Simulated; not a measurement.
# GaH (triplet): one geometry, many settings at distance Ga1–H2 = 1.298 Å

Aim: run GaH (triplet) at one geometry under a spread of methods and options, and see what each costs and gives.

Computed with an electronic-structure code, Gaussian basis. Level: the settings change from run to run.

22 further runs of the same task are left out: 3 for a known fault of the program, 15 that didn't finish, 4 set aside as unsound or not needed.

## 1. What is computed

The geometry derives from a PBE0/def2-TZVP stationary point (not a proven minimum). One bond is set to the value named and the two fragments are kept rigid. No spin-orbit coupling is included. The filled d shell of Ga may be among the frozen orbitals whatever the setting's name suggests; the logs give the count.

2 atoms, charge 0, spin multiplicity 3.

Atoms are counted from 1 here; the program's logs count them from 0.

Bond lengths: Ga1–H2 1.298 Å.

## 2. MP2 on ROHF/pcseg-2

in.yaml

```yaml
crystal:
  periodic: [false, false, false]
  atoms:
    - {symbol: Ga, position_ang: [0.000000, 0.000000, 0.000000]}
    - {symbol: H, position_ang: [0.000000, 0.000000, 1.298000]}
basis:
  gaussian: {orbitals: pcseg-2, point_charges: [{charge: 1.00, position_ang: [4.662, 0.672, -0.962]}]}
magnetization: {spin_polarized: false, initial_magnetization: 2}
correlation: {method: mp2, electrons: outside_noble_gas}
```

On the command line:

```bash
dft run in.yaml --threads 1 --pin off --events-out ev --progress --plain --max-ram 2393MiB
```

What it wrote:

```text
Functional definition: HF
  name "HF"
  cite "Fock, Z. Phys. 61, 126 (1930) doi:10.1007/BF01340294"
  parent pbe
  exchange = exact_x
  correlation = 0
366 factors; integrals over basis functions are off by at most 1.4e-3 eV
mean field evaluation 1: about -52346.6133 eV, gradient 7.1e0 eV
mean field evaluation 2: about -52346.6340 eV, gradient 7.1e0 eV
mean field evaluation 4: about -52347.3941 eV, gradient 1.6e0 eV
mean field evaluation 8: about -52347.4360 eV, gradient 4.4e-1 eV
mean field evaluation 16: about -52347.4408 eV, gradient 2.8e-6 eV
mean field evaluation 32: about -52347.4399 eV, gradient 2.3e-1 eV
mean field -52347.44075605 eV, -1923.7329654150 hartree, gradient 2.8e-6 eV, S^2 2.000000; 4 other end points of the search recorded, 0 dependent functions left out
mean field evaluation 64: about -52347.4948 eV, gradient 1.1e-4 eV
mean field evaluation 96: about -52347.1811 eV, gradient 8.8e-3 eV
14 core orbitals not correlated: weight in the atoms' cores, before any rotation towards them, 0.995 or more for the frozen orbitals, at most 0.004 for the correlated occupied ones
reference -52347.44075605 eV, -1923.7329654150 hartree; 3, 1 occupied and 40, 42 virtual orbitals, 366 factors
second order -1.10220821 eV of doubles, -0.01831903 eV of singles
Total energy: -52348.56128329 eV, -1923.7741440315 hartree
```

Wall time 1.4 s (1 thread of Arm Neoverse V2, shared host).

## 3. BCCD on ROHF/6-31G

in.yaml

```yaml
crystal:
  periodic: [false, false, false]
  atoms:
    - {symbol: Ga, position_ang: [0.000000, 0.000000, 0.000000]}
    - {symbol: H, position_ang: [0.000000, 0.000000, 1.298000]}
basis:
  gaussian: {orbitals: 6-31G, fitting: {mean_field: def2-universal-jkfit}}
magnetization: {spin_polarized: false, initial_magnetization: 2}
correlation: {method: bccd, electrons: all}
```

Same command.

What it wrote, cut to the lines that bear on the results:

```text
Functional definition: HF
  name "HF"
  cite "Fock, Z. Phys. 61, 126 (1930) doi:10.1007/BF01340294"
  parent pbe
[...]
284 factors; integrals over basis functions are off by at most 3.3e-2 eV
[...]
mean field -52337.96544698 eV, -1923.3847542295 hartree, gradient 1.6e-6 eV, S^2 2.000000; 2 other end points of the search recorded, 0 dependent functions left out
reference -52337.96544698 eV, -1923.3847542295 hartree; 17, 15 occupied and 14, 16 virtual orbitals, 284 factors
second order -6.39125239 eV of doubles, -0.01108638 eV of singles
cycle   1  -5.66670627 eV  change    7.4e-1 eV  update   5.5e-2
[...]
cycle   9  -5.95435656 eV  change   -3.3e-6 eV  update   1.2e-5
Total energy: -52343.91980354 eV, -1923.6035727971 hartree
```

It took 0.94 s on 1 thread of Arm Neoverse V2, shared host.

From the report: correlation -5.9544 eV; largest double amplitude 0.05.

## 4. CCSD on UHF/x2c-TZVPPall

in.yaml

```yaml
crystal:
  periodic: [false, false, false]
  atoms:
    - {symbol: Ga, position_ang: [0.000000, 0.000000, 0.000000]}
    - {symbol: H, position_ang: [0.000000, 0.000000, 1.298000]}
basis:
  gaussian: {orbitals: x2c-TZVPPall, fitting: {mean_field: def2-universal-jkfit}}
magnetization: {spin_polarized: true, initial_magnetization: 2}
correlation: {method: ccsd, electrons: outside_noble_gas}
output: {forces: true}
```

Same command.

What it wrote, cut to the lines that bear on the results:

```text
Functional definition: HF
  name "HF"
  cite "Fock, Z. Phys. 61, 126 (1930) doi:10.1007/BF01340294"
  parent pbe
[...]
284 factors; integrals over basis functions are off by at most 9.3e-1 eV
[...]
mean field -52862.75786340 eV, -1942.6705198156 hartree, gradient 2.1e-6 eV, S^2 2.005489; 2 other end points of the search recorded, 0 dependent functions left out
14 core orbitals not correlated: weight in the atoms' cores, before any rotation towards them, 0.994 or more for the frozen orbitals, at most 0.005 for the correlated occupied ones
reference -52862.75786340 eV, -1942.6705198156 hartree; 3, 1 occupied and 45, 47 virtual orbitals, 284 factors
second order -1.11309572 eV of doubles, -0.00000000 eV of singles
cycle   1  -1.33010891 eV  change   -2.2e-1 eV  update   4.1e-2
[...]
cycle   9  -1.43591712 eV  change   -1.0e-6 eV  update   1.8e-6
[...]
Total energy: -52864.19378052 eV, -1942.7232887967 hartree
Relativity: scalar
Atom 0 at     0.000000     0.000000     0.000000 Å, force     0.000000     0.000000    -7.078859 eV/Å
Atom 1 at     0.000000     0.000000     1.298000 Å, force    -0.000000    -0.000000     7.078859 eV/Å
Dipole moment:     0.000000     0.000000    -0.017902 e Å
```

Wall time 1.8 s (1 thread of Arm Neoverse V2, shared host).

From the report: ⟨S²⟩ of the determinant 2.005 (pure triplet: 2.00); correlation -1.4359 eV; T1 0.018; largest double amplitude 0.04.

## 5. CCSDT(Q) on ROHF/cc-pVTZ

in.yaml

```yaml
crystal:
  periodic: [false, false, false]
  atoms:
    - {symbol: Ga, position_ang: [0.000000, 0.000000, 0.000000]}
    - {symbol: H, position_ang: [0.000000, 0.000000, 1.298000]}
basis:
  gaussian: {orbitals: cc-pVTZ}
magnetization: {spin_polarized: false, initial_magnetization: 2}
correlation: {method: ccsdt_q, electrons: outside_noble_gas}
scf: {omitted_lower_state_checks: [cluster_reference]}
```

The command is unchanged.

What it wrote, cut to the lines that bear on the results:

```text
Functional definition: HF
  name "HF"
  cite "Fock, Z. Phys. 61, 126 (1930) doi:10.1007/BF01340294"
  parent pbe
[...]
621 factors; integrals over basis functions are off by at most 2.7e-7 eV
[...]
mean field -52347.99711141 eV, -1923.7534110976 hartree, gradient 1.9e-6 eV, S^2 2.000000; 2 other end points of the search recorded, 0 dependent functions left out
14 core orbitals not correlated: weight in the atoms' cores, before any rotation towards them, 0.995 or more for the frozen orbitals, at most 0.004 for the correlated occupied ones
reference -52347.99711141 eV, -1923.7534110976 hartree; 3, 1 occupied and 40, 42 virtual orbitals, 621 factors
second order -1.10527011 eV of doubles, -0.01848491 eV of singles
cycle   1  -1.33822210 eV  change   -2.1e-1 eV  update   4.4e-2
[...]
cycle  12  -1.48882994 eV  change    1.4e-7 eV  update   2.5e-7
perturbative correction -0.00030984 eV, -0.0000113864 hartree
Total energy: -52349.48625120 eV, -1923.8081359753 hartree
Checks for a lower state left out: cluster_reference
```

It took 6 s on 1 thread of Arm Neoverse V2, shared host.

From the report: correlation -1.4891 eV; T1 0.027; largest double amplitude 0.04.

## 6. NEVPT4(SD)(2,5)/aug-cc-pVDZ

in.yaml

```yaml
crystal:
  periodic: [false, false, false]
  atoms:
    - {symbol: Ga, position_ang: [0.000000, 0.000000, 0.000000]}
    - {symbol: H, position_ang: [0.000000, 0.000000, 1.298000]}
basis:
  gaussian: {orbitals: aug-cc-pVDZ}
magnetization: {spin_polarized: false, initial_magnetization: 2}
correlation: {method: fic_nevpt4_sd, electrons: outside_noble_gas, active_space: {window: {electrons: 2, orbitals: 5}}}
accuracy: high
```

Same command.

What it wrote, cut to the lines that bear on the results:

```text
Functional definition: HF
  name "HF"
  cite "Fock, Z. Phys. 61, 126 (1930) doi:10.1007/BF01340294"
  parent pbe
[...]
795 factors; integrals over basis functions are off by at most 4.1e-9 eV
[...]
mean field -52346.08503339 eV, -1923.6831435263 hartree, gradient 8.9e-9 eV, S^2 2.000000; 4 other end points of the search recorded, 0 dependent functions left out
reference -52346.08503339 eV, -1923.6831435263 hartree; 17, 15 occupied and 28, 30 virtual orbitals, 795 factors
state -52346.16137770 eV, -1923.6859491279 hartree
state -52346.16137770 eV, -1923.6859491279 hartree; corrected -52347.38507001 eV, -1923.7309189908 hartree
WARN: 1 active orbitals are nearly empty or full. The corrections depend on them more than the energy does, and are more stable in an active space without them
Total energy: -52347.38507001 eV, -1923.7309189908 hartree
```

Wall time 3.2 s (1 thread of Arm Neoverse V2, shared host).

From the report: 8 determinants; active occupations 1.00, 1.00, 0.00, 0.00, 0.00. The report marks this result as in doubt.

## 7. HF/def2-SVP

in.yaml

```yaml
crystal:
  periodic: [false, false, false]
  atoms:
    - {symbol: Ga, position_ang: [0.000000, 0.000000, 0.000000]}
    - {symbol: H, position_ang: [0.000000, 0.000000, 1.298000]}
basis:
  gaussian: {orbitals: def2-SVP}
magnetization: {spin_polarized: true, initial_magnetization: 2}
hamiltonian: {xc: hf}
output: {orbitals: {seedname: orbitals}}
```

The command is unchanged.

What it wrote:

```text
Functional definition: HF
  name "HF"
  cite "Fock, Z. Phys. 61, 126 (1930) doi:10.1007/BF01340294"
  parent pbe
  exchange = exact_x
  correlation = 0
372 factors; integrals over basis functions are off by at most 1.3e-3 eV
mean field evaluation 1: about -52339.6081 eV, gradient 6.0e0 eV
mean field evaluation 2: about -52339.6090 eV, gradient 6.0e0 eV
mean field evaluation 4: about -52340.1717 eV, gradient 1.6e0 eV
mean field evaluation 8: about -52340.2117 eV, gradient 2.9e-3 eV
mean field evaluation 16: about -52340.2117 eV, gradient 1.3e-5 eV
mean field -52340.21169578 eV, -1923.4673023501 hartree, gradient 1.3e-5 eV, S^2 2.004198; 0 other end points of the search recorded, 0 dependent functions left out
reference -52340.21169578 eV, -1923.4673023501 hartree; 17, 15 occupied and 20, 22 virtual orbitals, 372 factors
Total energy: -52340.21169578 eV, -1923.4673023501 hartree
```

Wall time 0.21 s (1 thread of Arm Neoverse V2, shared host).

From the report: ⟨S²⟩ of the determinant 2.004 (pure triplet: 2.00).

## 8. CASCI(2,4)/6-31G

in.yaml

```yaml
crystal:
  periodic: [false, false, false]
  atoms:
    - {symbol: Ga, position_ang: [0.000000, 0.000000, 0.000000]}
    - {symbol: H, position_ang: [0.000000, 0.000000, 1.298000]}
basis:
  gaussian: {orbitals: 6-31G, fitting: {mean_field: def2-universal-jkfit}}
magnetization: {spin_polarized: false, initial_magnetization: 2}
correlation: {active_space: {window: {electrons: 2, orbitals: 4}, fixed_orbitals: true}}
accuracy: high
```

The command is unchanged.

What it wrote:

```text
Functional definition: HF
  name "HF"
  cite "Fock, Z. Phys. 61, 126 (1930) doi:10.1007/BF01340294"
  parent pbe
  exchange = exact_x
  correlation = 0
284 factors; integrals over basis functions are off by at most 3.3e-2 eV
mean field evaluation 1: about -52337.2543 eV, gradient 7.0e0 eV
mean field evaluation 2: about -52337.8551 eV, gradient 3.8e0 eV
mean field evaluation 4: about -52337.9625 eV, gradient 3.6e-1 eV
mean field evaluation 8: about -52337.4507 eV, gradient 4.5e0 eV
mean field -52337.96544701 eV, -1923.3847542305 hartree, gradient 2.0e-8 eV, S^2 2.000000; 2 other end points of the search recorded, 0 dependent functions left out
reference -52337.96544701 eV, -1923.3847542305 hartree; 17, 15 occupied and 14, 16 virtual orbitals, 284 factors
state -52337.96544701 eV, -1923.3847542305 hartree
Total energy: -52337.96544701 eV, -1923.3847542305 hartree
```

Wall time 0.18 s (1 thread of Arm Neoverse V2, shared host).

From the report: 4 determinants; active occupations 1.00, 1.00, 0.00, 0.00. With so small a space the active step adds no correlation: the energy is the mean field's.

## 9. FCI/cc-pVDZ

in.yaml

```yaml
crystal:
  periodic: [false, false, false]
  atoms:
    - {symbol: Ga, position_ang: [0.000000, 0.000000, 0.000000]}
    - {symbol: H, position_ang: [0.000000, 0.000000, 1.298000]}
basis:
  gaussian: {orbitals: cc-pVDZ}
magnetization: {spin_polarized: false, initial_magnetization: 2}
correlation: {method: fci, electrons: outside_noble_gas}
output: {forces: true}
```

Launched as before.

What it wrote, cut to the lines that bear on the results:

```text
Functional definition: HF
  name "HF"
  cite "Fock, Z. Phys. 61, 126 (1930) doi:10.1007/BF01340294"
  parent pbe
[...]
596 factors; integrals over basis functions are off by at most 1.7e-7 eV
[...]
mean field -52346.06220800 eV, -1923.6823047087 hartree, gradient 2.2e-6 eV, S^2 2.000000; 2 other end points of the search recorded, 0 dependent functions left out
[...]
14 core orbitals not correlated: weight in the atoms' cores, before any rotation towards them, 0.996 or more for the frozen orbitals, at most 0.003 for the correlated occupied ones
reference -52346.06220800 eV, -1923.6823047087 hartree; 3, 1 occupied and 15, 17 virtual orbitals, 596 factors
state -52347.36316772 eV, -1923.7301140965 hartree
[...]
Total energy: -52347.36316772 eV, -1923.7301140965 hartree
Atom 0 at     0.000000     0.000000     0.000000 Å, force    -0.000000    -0.000000    -7.479630 eV/Å
Atom 1 at     0.000000     0.000000     1.298000 Å, force    -0.000000     0.000000     7.479630 eV/Å
Dipole moment:     0.000000    -0.000000    -0.013875 e Å
```

Wall time 1.3 s (1 thread of Arm Neoverse V2, shared host).

From the report: 5,840 determinants, symmetry B1.

## 10. BCCD on ROHF/6-31G

in.yaml

```yaml
crystal:
  periodic: [false, false, false]
  atoms:
    - {symbol: Ga, position_ang: [0.000000, 0.000000, 0.000000]}
    - {symbol: H, position_ang: [0.000000, 0.000000, 1.298000]}
basis:
  gaussian: {orbitals: 6-31G}
magnetization: {spin_polarized: false, initial_magnetization: 2}
hamiltonian: {pseudopotentials: {relativity: scalar}}
correlation: {method: bccd, electrons: valence}
accuracy: high
scf: {lower_state_search: off}
```

The command is unchanged.

What it wrote, cut to the lines that bear on the results:

```text
Functional definition: HF
  name "HF"
  cite "Fock, Z. Phys. 61, 126 (1930) doi:10.1007/BF01340294"
  parent pbe
[...]
445 factors; integrals over basis functions are off by at most 3.3e-9 eV
[...]
mean field -52752.37525299 eV, -1938.6140337032 hartree, gradient 2.5e-8 eV, S^2 2.000000; 0 other end points of the search recorded, 0 dependent functions left out
9 core orbitals not correlated: weight in the atoms' cores, before any rotation towards them, 1.000 or more for the frozen orbitals, at most 0.000 for the correlated occupied ones
reference -52752.37525299 eV, -1938.6140337032 hartree; 8, 6 occupied and 14, 16 virtual orbitals, 445 factors
second order -5.12672213 eV of doubles, -0.01203714 eV of singles
cycle   1  -4.71016501 eV  change    4.3e-1 eV  update   5.0e-2
[...]
cycle  20  -4.91748570 eV  change  -5.1e-11 eV  update  3.0e-10
Total energy: -52757.29273869 eV, -1938.7947479693 hartree
Relativity: scalar
Checks for a lower state left out: stability, starts, cluster_reference, orbital_swaps, neighbouring_geometries, increment
```

It took 0.81 s on 1 thread of Arm Neoverse V2, shared host.

From the report: correlation -4.9175 eV; largest double amplitude 0.05.

## 11. All runs side by side

 † marks a result that the program doubts.

| level | correlated | functions | energy (eV) | time |
| --- | --- | --- | --- | --- |
| MP2 on ROHF/pcseg-2 (beside a point charge) | outside noble gas | 57 | -52348.5613 | 1.4 s |
| BCCD on ROHF/6-31G | all | 31 | -52343.9198 | 0.94 s |
| CCSD on UHF/x2c-TZVPPall | outside noble gas | 62 | -52864.1938 | 1.8 s |
| CCSDT(Q) on ROHF/cc-pVTZ | outside noble gas | 57 | -52349.4863 | 6 s |
| NEVPT4(SD)(2,5)/aug-cc-pVDZ † | outside noble gas | 45 | -52347.3851 | 3.2 s |
| HF/def2-SVP |  | 37 | -52340.2117 | 0.21 s |
| CASCI(2,4)/6-31G |  | 31 | -52337.9654 | 0.18 s |
| FCI/cc-pVDZ | outside noble gas | 32 | -52347.3632 | 1.3 s |
| BCCD on ROHF/6-31G (relativity set) | valence | 31 | -52757.2927 | 0.81 s |

## 12. Results

```
quantity                          value
    runs                              9
quickest       CASCI(2,4)/6-31G, 0.18 s
 slowest  CCSDT(Q) on ROHF/cc-pVTZ, 6 s
```

What this shows: Total energies in different bases, with other cores or another treatment of relativity can't be set against each other. CCSDT(Q) on ROHF/cc-pVTZ took 33 times as long as CASCI(2,4)/6-31G; the jobs differ in more than the method.
